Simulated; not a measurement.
# LiO: a jump into a vacancy on the Li sites

This session takes LiO and sets out to estimate the barrier for vacancy migration on the Li sites.

Method: DFT PBE, scalar-relativistic, plane waves, PAW.

3 further runs of the same task are left out: 3 set aside as unsound or not needed.

## 1. The starting structure

It takes space group P-62m (No. 189, hexagonal). The conventional cell has a = 5.474 Å, b = 5.474 Å, c = 7.690 Å, α = 90.00°, β = 90.00°, γ = 120.00°. Around Li (site symmetry -6) lie 6 O at 1.98 Å. Around Li (site symmetry m2m) lie 6 O at 1.98 Å. Li (site symmetry m) is surrounded by 6 O at 2.16 Å. O (site symmetry 3m) has 1 O at 1.54 Å and 6 Li at 1.98 to 2.16 Å as nearest neighbours. O (site symmetry 3) is surrounded by 1 O at 1.54 Å and 6 Li at 1.98 to 2.16 Å. O (site symmetry m) has 1 O at 1.54 Å and 5 Li at 1.98 to 2.16 Å as nearest neighbours.

Coordinates:

```cif
data_structure
_symmetry_space_group_name_H-M 'P 1'
_symmetry_Int_Tables_number 1
_cell_length_a 5.4736
_cell_length_b 5.4736
_cell_length_c 7.6899
_cell_angle_alpha 90.000
_cell_angle_beta 90.000
_cell_angle_gamma 120.000
_cell_volume 199.53
loop_
_atom_site_label
_atom_site_type_symbol
_atom_site_fract_x
_atom_site_fract_y
_atom_site_fract_z
_atom_site_occupancy
Li1 Li 0.00000 0.33333 0.75000 1
Li2 Li 0.66667 0.66667 0.75000 1
Li3 Li 0.33333 0.33333 0.25000 1
Li4 Li 0.00000 0.66667 0.25000 1
Li5 Li 0.66667 0.00000 0.25000 1
Li6 Li 0.66667 0.33333 0.00000 1
Li7 Li 0.33333 0.66667 0.00000 1
Li8 Li 0.00000 0.00000 0.00000 1
Li9 Li 0.66667 0.33333 0.50000 1
Li10 Li 0.33333 0.66667 0.50000 1
Li11 Li 0.00000 0.00000 0.50000 1
O1 O 0.33333 0.00000 0.14968 1
O2 O 0.00000 0.33333 0.14968 1
O3 O 0.66667 0.66667 0.14968 1
O4 O 0.33333 0.00000 0.35032 1
O5 O 0.00000 0.33333 0.35032 1
O6 O 0.66667 0.66667 0.35032 1
O7 O 0.33333 0.33333 0.85032 1
O8 O 0.00000 0.66667 0.85032 1
O9 O 0.66667 0.00000 0.85032 1
O10 O 0.33333 0.33333 0.64968 1
O11 O 0.00000 0.66667 0.64968 1
O12 O 0.66667 0.00000 0.64968 1
```

It is built from the cell relaxed beforehand with the same method (8.31 Å³/atom).

## 2. The vacancy and the jump

The supercell lacks one Li atom, at fractional position (0.333, 0.000, 0.750), and holds 23 atoms. Atom 8 (Li), 2.65 Å away, is to jump into the empty site. The cell is fixed.

## 3. Relaxing around the vacancy

input.yaml

```yaml
crystal:
  lattice:
    - [-4.7402817411, -2.7368029392, 0.0]
    - [4.7402817411, -2.7368029393, 0.0]
    - [0.0, 0.0, 7.6899139703]
  atoms:
    - { symbol: Li, position: [1.0, 0.3333333333, 0.75] }
    - { symbol: Li, position: [0.6666666667, 0.6666666667, 0.75] }
    - { symbol: Li, position: [0.3333333333, 0.3333333333, 0.25] }
    - { symbol: Li, position: [1.0, 0.6666666667, 0.25] }
    - { symbol: Li, position: [0.6666666667, 1.0, 0.25] }
    - { symbol: Li, position: [0.6666666667, 0.3333333333, 0.0] }
    - { symbol: Li, position: [0.3333333333, 0.6666666667, 0.0] }
    - { symbol: Li, position: [1.0, 1.0, 0.0] }
    - { symbol: Li, position: [0.6666666667, 0.3333333333, 0.5] }
    - { symbol: Li, position: [0.3333333333, 0.6666666667, 0.5] }
    - { symbol: Li, position: [1.0, 1.0, 0.5] }
    - { symbol: O, position: [0.3333333333, 0.0, 0.1496846471] }
    - { symbol: O, position: [1.0, 0.3333333333, 0.1496846471] }
    - { symbol: O, position: [0.6666666667, 0.6666666667, 0.1496846471] }
    - { symbol: O, position: [0.3333333333, 0.0, 0.3503153529] }
    - { symbol: O, position: [1.0, 0.3333333333, 0.3503153529] }
    - { symbol: O, position: [0.6666666667, 0.6666666667, 0.3503153529] }
    - { symbol: O, position: [0.3333333333, 0.3333333333, 0.8503153529] }
    - { symbol: O, position: [1.0, 0.6666666667, 0.8503153529] }
    - { symbol: O, position: [0.6666666667, 1.0, 0.8503153529] }
    - { symbol: O, position: [0.3333333333, 0.3333333333, 0.6496846471] }
    - { symbol: O, position: [1.0, 0.6666666667, 0.6496846471] }
    - { symbol: O, position: [0.6666666667, 1.0, 0.6496846471] }
basis:
  ecutwfc: 420
kpoints:
  mp_grid: { grid: [6, 6, 4] }
hamiltonian:
  xc: pbe
scf:
  occupations: { method: gaussian, width: 0.05 }
output:
  forces: true
  stress: true
  eigenvalues: true
relax:
  adjacent_minimum: "off"
  f_tol: 0.02
  max_steps: 50
```

On the command line:

```
> dft run input.yaml --threads 4 --pin off --max-ram 9216MiB --backend cpu --events-out ev --progress --plain --runs-dir out
```

What it wrote (excerpt; [...] marks lines left out):

```text
Warning: output.stress: scf.convergence.dr2_threshold = 1e-7 eV (the SCF's general default) is looser than the 2.3e-9 eV advised for a printed stress (1e-10 eV for each atom of the cell: 23). What an SCF threshold leaves in a stress goes as its square root, and in the free energy as the [...]
Warning: RAYON_NUM_THREADS=4 ignored (pool sized by the plan → 4); use --threads N
[...]
Pseudopotentials: kind: paw
Pseudopotential: Li, paw, valence charge 3, recommended cutoff 420 eV (normal), Li.paw
Pseudopotential: O, paw, valence charge 6, recommended cutoff 420 eV (normal), O.paw
Functional definition: PBE
[...]
Crystal: 23 atoms, lattice volume = 199.526 Å³
Basis set: ecut = 420 eV, 3907 PW (Γ), exchange–correlation on 80×80×108 points (8 copies of the dense FFT grid, shifted against one another)
[...]
    - { symbol: O, position: [0.33333333333333337, 0.0, 0.1510966823049449] }
    - { symbol: O, position: [1.0000000000000002, 0.33333333333333326, 0.15074524751418197] }
    - { symbol: O, position: [0.6666666666666667, 0.6666666666666666, 0.15074524751418197] }
    - { symbol: O, position: [0.33333333333333337, 0.0, 0.3489033176950552] }
    - { symbol: O, position: [1.0000000000000002, 0.33333333333333326, 0.3492547524858181] }
    - { symbol: O, position: [0.6666666666666667, 0.6666666666666666, 0.3492547524858181] }
    - { symbol: O, position: [0.33333333333333337, 0.3432703727421644, 0.8466970956455312] }
    - { symbol: O, position: [0.990062960591169, 0.6567296272578356, 0.8466970956455312] }
    - { symbol: O, position: [0.6766037060754977, 1.0, 0.8466970956455312] }
    - { symbol: O, position: [0.33333333333333337, 0.3432703727421644, 0.653302904354469] }
    - { symbol: O, position: [0.990062960591169, 0.6567296272578356, 0.653302904354469] }
    - { symbol: O, position: [0.6766037060754977, 1.0, 0.653302904354469] }
```

Run time: 41 s. Hardware: 4 threads of Arm Neoverse V2, shared host; peak memory 0.73 GiB.

Step by step:

| step | energy from step 1 (eV/cell) | largest force component (eV/Å) |
| --- | --- | --- |
| 1 | 0.0000 | 1.3110 |
| 2 | -0.2197 | 0.7334 |
| 3 | -0.3323 | 0.2311 |
| 4 | -0.3416 | 0.0491 |
| 5 | -0.3431 | 0.0209 |
| 6 | -0.3435 | 0.0045 |

Step 1 is the start.

## 4. The atom set half-way, relaxed in that symmetry

input.yaml, as its differences from that of step 3:

```diff
@@ -13,3 +13,3 @@
     - { symbol: Li, position: [0.3333333333, 0.6666666667, 0.0] }
-    - { symbol: Li, position: [1.0, 1.0, 0.0] }
+    - { symbol: Li, position: [1.1666666667, 1.0, -0.125] }
     - { symbol: Li, position: [0.6666666667, 0.3333333333, 0.5] }
@@ -41,2 +41,6 @@
   eigenvalues: true
+  write_density: true
+  write_potential: true
+  elf: true
+  volumetric_format: npy
 relax:
@@ -44,2 +48,3 @@
   f_tol: 0.02
-  max_steps: 50
+  max_steps: 60
+  escape_saddle: false
```

On the command line:

```
> dft run input.yaml --threads 4 --pin off --max-ram 9216MiB --backend cpu --events-out ev --progress --plain --runs-dir out
```

What it wrote (excerpt; [...] marks lines left out):

```text
Warning: output.stress: scf.convergence.dr2_threshold = 1e-7 eV (the SCF's general default) is looser than the 2.3e-9 eV advised for a printed stress (1e-10 eV for each atom of the cell: 23). What an SCF threshold leaves in a stress goes as its square root, and in the free energy as the [...]
Warning: RAYON_NUM_THREADS=4 ignored (pool sized by the plan → 4); use --threads N
[...]
[... 3 set-up lines as earlier in the session ...]
[...]
    - { symbol: O, position: [1.0072610746498327, 0.33335496983803875, 0.34366869473031175] }
    - { symbol: O, position: [0.673906104811794, 0.6666450301619612, 0.34366869473031175] }
    - { symbol: O, position: [0.34067642535317966, 0.3434444591909562, 0.8413988087355401] }
    - { symbol: O, position: [0.9972319661622236, 0.656555540809044, 0.8413988087355401] }
    - { symbol: O, position: [0.6840756497929695, 1.0000000000000002, 0.8413144986001545] }
    - { symbol: O, position: [0.34069004467396763, 0.3433684175038236, 0.6479639022884668] }
    - { symbol: O, position: [0.9973216271701443, 0.6566315824961765, 0.6479639022884668] }
    - { symbol: O, position: [0.6842160631380094, 1.0000000000000004, 0.6478657001257395] }
```

Wall time 3.6 min (4 threads of Arm Neoverse V2, shared host); peak memory 0.98 GiB.

Relaxation path:

| step | energy from step 1 (eV/cell) | largest force component (eV/Å) |
| --- | --- | --- |
| 1 | 0.0000 | 2.6580 |
| 2 | -0.5135 | 1.4552 |
| 3 | -0.8165 | 0.4026 |
| 4 | -0.9118 | 0.3702 |
| 5 | -0.9999 | 0.3341 |
| 6 | -1.0983 | 0.3393 |
| 7 | -1.1998 | 0.2594 |
| 8 | -1.2723 | 0.1165 |
| 9 | -1.2875 | 0.0089 |
| 10 | -1.2875 | 0.0090 |
| 11 | -1.2869 | 0.0550 |
| 12 | -1.2876 | 0.0068 |

Step 1 is the start. Step 11 was tried and not accepted.

Density in a lattice plane of the grid's cell (edges 5.47 and 7.69 Å, at 0.333 of the third edge), which holds Li and O.

Ten even steps from '0' (0.02 e/Å³) to '9' (8.24 e/Å³):
```
000000000003620000
000012321000000000
000026872000000000
210013441000000000
950001210000000004
420013431000000001
000026862000000000
000013431000000000
000000000002410000
000000000004830000
000000000000100000
331000000000000002
872000000000000016
441001210000000013
110004950000000001
331001320000000002
872000000000000016
541000000000000013
000000000000000000
000000000004730000
```
Columns run along the first of these edges and rows up along the second, over one cell in 18 and 20 even steps from the bottom left corner. Atoms in the plane (fractional): Li at (0.01, 0.74), Li at (0.34, 0.24), Li at (0.65, 0.98), Li at (0.65, 0.51), O at (0.01, 0.15), O at (0.01, 0.34), O at (0.34, 0.84), O at (0.34, 0.65).

ELF in the same plane.

Ten even steps from ' ' (0.01) to '@' (0.99):
```
      ..==++++++==....%%@@%%        
    ::**%%####%%%%**..  ..          
    ::##%%##==##%%%%--              
**--  ==##**==**##++::            ::
@@%%....--++**++--..              ##
%%++  --****++****==..            ==
    ..##%%##==**%%%%--              
    ::##%%##**##%%##..              
      --++******++::  **%%**        
          ......    ::@@@@@@..      
++++==::              --**--  ..==++
**##%%##--                  ..**%%##
--**%%%%--                  --##%%##
==**##++  ::**--            ..++##**
**++--..  ##@@@@::            ..::==
++****--  ==%%**            ..--****
--**%%##::                  --##%%##
**##%%##==                  ::##%%%%
******--..            ..--..  ::****
....                ::@@@@@@..    ..
```
Columns run along the first of these edges and rows up along the second, over one cell in 18 and 20 even steps from the bottom left corner. Atoms in the plane (fractional): Li at (0.01, 0.74), Li at (0.34, 0.24), Li at (0.65, 0.98), Li at (0.65, 0.51), O at (0.01, 0.15), O at (0.01, 0.34), O at (0.34, 0.84), O at (0.34, 0.65).

Both are smooth fields of the valence electrons: close to the nuclei they are not physical.

The highest ELF values outside the cores: 0.90 in the shell around O, 0.7 Å from O; 0.90 beside O, off the lines to its neighbours, 0.7 Å from O; 0.89 on the O–Li line, 0.7 Å from O.

[end of part 1 of 3]
